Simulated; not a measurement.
# C₂H₆BBrO: single points with varied inputs, part 2 of 2

Gaussian basis; the settings change from run to run. The steps go on from the part before.

## (9) wB97/ANO-RCC-VTZP

This run has multiplicity 3, restricted open-shell orbitals, atoms shaken by 0.08 Å, high accuracy.

The input, in.yaml:

```yaml
crystal:
  periodic: [false, false, false]
  atoms:
    - {symbol: C, position_ang: [-0.937891, 0.992860, 0.849166]}
    - {symbol: C, position_ang: [0.391444, 0.002563, 0.525866]}
    - {symbol: B, position_ang: [0.668708, -0.381659, -1.109876]}
    - {symbol: O, position_ang: [0.997886, -1.616104, -1.351970]}
    - {symbol: Br, position_ang: [-0.100088, 0.802256, -2.306168]}
    - {symbol: H, position_ang: [-0.891663, 1.068136, 1.915763]}
    - {symbol: H, position_ang: [-1.131456, 1.870574, 0.277710]}
    - {symbol: H, position_ang: [-1.749370, 0.283910, 0.486456]}
    - {symbol: H, position_ang: [0.345078, -0.899007, 1.200159]}
    - {symbol: H, position_ang: [1.153137, 0.638670, 0.731864]}
    - {symbol: H, position_ang: [1.269671, -2.247601, -0.748998]}
basis:
  gaussian: {orbitals: ANO-RCC-VTZP}
magnetization: {spin_polarized: false, initial_magnetization: 2}
hamiltonian: {xc: {name: wB97}}
accuracy: high
output: {forces: true}
```

The run is started by

```bash
$ dft run in.yaml --threads 4 --pin off --events-out ev --progress --plain --max-ram 10444MiB
```

Standard output, cut to the lines that bear on the results:

```text
Functional definition: wB97
  name "wB97"
  cite "Chai & Head-Gordon, J. Chem. Phys. 128, 084106 (2008) doi:10.1063/1.2834918"
  cite "Becke, J. Chem. Phys. 107, 8554 (1997) doi:10.1063/1.475007"
[...]
  # The coefficients of nought are those of the uniform gas.
[...]
      + integral(e_c_pw_opposite_spin*poly(b97_u_opposite, 1, cos1, cos2, cos3, cos4))
4704 factors; integrals over basis functions are off by at most 4.5e-9 eV
971 factors; integrals over basis functions are off by at most 1.8e-9 eV
[...]
mean field -75820.69700903 eV, -2786.3592219674 hartree, gradient 5.0e-8 eV, S^2 2.000000; 4 other end points of the search recorded, 0 dependent functions left out
[...]
reference -75820.69700869 eV, -2786.3592219552 hartree; 34, 32 occupied and 213, 215 virtual orbitals, 4704 factors
Total energy: -75820.69700869 eV, -2786.3592219552 hartree
Relativity: scalar
[...]
Atom 1 at     0.391444     0.002563     0.525866 Å, force    -5.335914     1.410499     2.190651 eV/Å
Atom 2 at     0.668708    -0.381659    -1.109876 Å, force     1.765675     3.003490     0.151150 eV/Å
Atom 3 at     0.997886    -1.616104    -1.351970 Å, force    -0.420608    -2.970858    -2.185362 eV/Å
Atom 4 at    -0.100088     0.802256    -2.306168 Å, force    -1.190789     0.999158    -0.776832 eV/Å
Atom 5 at    -0.891663     1.068136     1.915763 Å, force    -0.417928     0.399545     0.695541 eV/Å
Atom 6 at    -1.131456     1.870574     0.277710 Å, force     0.841828     0.897821    -0.261709 eV/Å
Atom 7 at    -1.749370     0.283910     0.486456 Å, force     0.335771     0.976106     1.096431 eV/Å
Atom 8 at     0.345078    -0.899007     1.200159 Å, force     0.030470     0.578889    -1.109460 eV/Å
Atom 9 at     1.153137     0.638670     0.731864 Å, force     3.154640     1.347931     0.284896 eV/Å
Atom 10 at     1.269671    -2.247601    -0.748998 Å, force     0.801524    -1.595366     1.640336 eV/Å
Dipole moment:    -0.060561    -0.169557     0.723757 e Å
```

Run time: 4.2 min. Hardware: 4 threads of Arm Neoverse V2, shared host; peak memory 3.3 GiB.

Largest force 5.938 eV/Å, dipole 3.58 D.

## (10) HSE06/cc-pVTZ-DK

Set apart from the defaults: multiplicity 3, coordinates scaled by 1.12, high accuracy.

The input, in.yaml:

```yaml
crystal:
  periodic: [false, false, false]
  atoms:
    - {symbol: C, position_ang: [-0.996025, 0.923246, 0.895829]}
    - {symbol: C, position_ang: [0.359286, -0.043719, 0.513201]}
    - {symbol: B, position_ang: [0.547668, -0.508371, -1.169627]}
    - {symbol: O, position_ang: [1.076710, -1.843118, -1.635149]}
    - {symbol: Br, position_ang: [0.077971, 0.887976, -2.760864]}
    - {symbol: H, position_ang: [-1.008313, 1.218575, 2.082574]}
    - {symbol: H, position_ang: [-0.991238, 1.958894, 0.247209]}
    - {symbol: H, position_ang: [-2.042635, 0.341166, 0.645233]}
    - {symbol: H, position_ang: [0.371005, -1.052199, 1.216511]}
    - {symbol: H, position_ang: [1.387077, 0.567744, 0.808460]}
    - {symbol: H, position_ang: [1.291630, -2.513921, -0.820079]}
basis:
  gaussian: {orbitals: cc-pVTZ-DK}
magnetization: {spin_polarized: true, initial_magnetization: 2}
hamiltonian: {xc: {name: HSE06}}
accuracy: high
output: {forces: true}
```

Launched as before.

Standard output:

```text
Functional definition: HSE06
  name "HSE06"
  cite "Heyd, Scuseria & Ernzerhof, J. Chem. Phys. 118, 8207 (2003) doi:10.1063/1.1564060"
  cite "Krukau, Vydrov, Izmaylov & Scuseria, J. Chem. Phys. 125, 224106 (2006) doi:10.1063/1.2404663"
  cite "Heyd & Scuseria, J. Chem. Phys. 120, 7274 (2004) doi:10.1063/1.1668634"
  cite "Ernzerhof & Perdew, J. Chem. Phys. 109, 3313 (1998) doi:10.1063/1.476928"
  cite "Perdew, Burke & Ernzerhof, Phys. Rev. Lett. 77, 3865 (1996) doi:10.1103/PhysRevLett.77.3865"
  parent pbe
  parameter a = 0.25
  parameter omega = 0.11/bohr
  # The whole range is PBE's own exchange, as in plane waves. The composition of these papers is wPBEh.
  exchange = pbe_x - a*pbe_x_sr(omega) + a*exact_x_sr(omega)
  correlation = pbe_c
4373 factors; integrals over basis functions are off by at most 1.5e-8 eV
125 factors; integrals over basis functions are off by at most 1.6e-9 eV
mean field evaluation 1: about -75787.8066 eV, gradient 5.0e1 eV
mean field evaluation 2: about -75740.0580 eV, gradient 1.1e2 eV
mean field evaluation 4: about -75798.9926 eV, gradient 1.7e1 eV
mean field evaluation 8: about -75800.2659 eV, gradient 1.0e0 eV
mean field evaluation 16: about -75800.3338 eV, gradient 2.0e-2 eV
mean field evaluation 32: about -75800.3341 eV, gradient 3.0e-4 eV
mean field evaluation 64: about -75800.2934 eV, gradient 2.8e-1 eV
mean field evaluation 96: about -75800.1575 eV, gradient 2.3e0 eV
mean field -75800.33407086 eV, -2785.6108977924 hartree, gradient 9.3e-8 eV, S^2 2.007514; 10 other end points of the search recorded, 0 dependent functions left out
the calculation of the forces begins
reference -75800.33407506 eV, -2785.6108979467 hartree; 34, 32 occupied and 213, 215 virtual orbitals, 4373 factors
Total energy: -75800.33407506 eV, -2785.6108979467 hartree
Relativity: scalar
Atom 0 at    -0.996025     0.923246     0.895829 Å, force    -0.271340    -0.020143    -0.452788 eV/Å
Atom 1 at     0.359286    -0.043719     0.513201 Å, force     0.257195     1.273114     2.149430 eV/Å
Atom 2 at     0.547668    -0.508371    -1.169627 Å, force    -0.039150    -1.529748    -0.681842 eV/Å
Atom 3 at     1.076710    -1.843118    -1.635149 Å, force     0.050800    -0.367571     3.807499 eV/Å
Atom 4 at     0.077971     0.887976    -2.760864 Å, force     0.488105    -1.110574     1.726364 eV/Å
Atom 5 at    -1.008313     1.218575     2.082574 Å, force     0.239570    -0.852995    -2.874381 eV/Å
Atom 6 at    -0.991238     1.958894     0.247209 Å, force     0.106953    -2.719950     1.669802 eV/Å
Atom 7 at    -2.042635     0.341166     0.645233 Å, force     2.782672     1.404966     0.614015 eV/Å
Atom 8 at     0.371005    -1.052199     1.216511 Å, force    -0.184291     2.340248    -2.188852 eV/Å
Atom 9 at     1.387077     0.567744     0.808460 Å, force    -2.509342    -1.282317    -0.680231 eV/Å
Atom 10 at     1.291630    -2.513921    -0.820079 Å, force    -0.921174     2.864969    -3.089017 eV/Å
Dipole moment:    -0.040674     0.084035     0.467419 e Å
```

Run time: 72 s. Hardware: 4 threads of Arm Neoverse V2, shared host; peak memory 2.3 GiB.

Largest force 4.313 eV/Å, dipole 2.29 D, ⟨S²⟩ 2.008.

## (11) The runs in one table

```
                 level  charge  multiplicity  geometry  functions  energy (eV)     time
      PBE0/aug-cc-pVTZ       1             2   relaxed        381   -74923.422     47 s
CAM-B3LYP/ANO-RCC-VTZP       0             1    shaken        247   -75824.509     14 s
         B97M-V/STO-3G       0             1   relaxed         44   -74111.372    2.4 s
     B2PLYP/def2-mTZVP      -1             2    shaken        135   -74927.533     12 s
B2GP-PLYP/x2c-TZVPPall       0             1    scaled        256   -75792.387    5.5 s
       r2SCAN/def2-SVP       1             2    scaled        118   -74916.405     11 s
       r2SCANh/cc-pVDZ       0             1   relaxed        113   -74940.468    2.7 s
     wB97/ANO-RCC-VTZP       0             3    shaken        247   -75820.697  4.2 min
      HSE06/cc-pVTZ-DK       0             3    scaled        247   -75800.334     72 s
```

## (12) Summary of results

This closing draws on all 2 parts.

| quantity | value |
| --- | --- |
| runs | 9 |
| quickest | B97M-V/STO-3G, 2.4 s |
| slowest | wB97/ANO-RCC-VTZP, 4.2 min |
| spread of total energies, same state and geometry | 829.1 eV |
| dipole, same state and geometry | 3.03 to 3.15 D |

**Reading.** wB97/ANO-RCC-VTZP took 108 times as long as B97M-V/STO-3G. The jobs differ in tasks and options as well as level. At the PBE0-D4/def2-TZVP geometry and in the same state, runs without warnings or point charges leave forces up to 3.02 eV/Å (B97M-V/STO-3G).
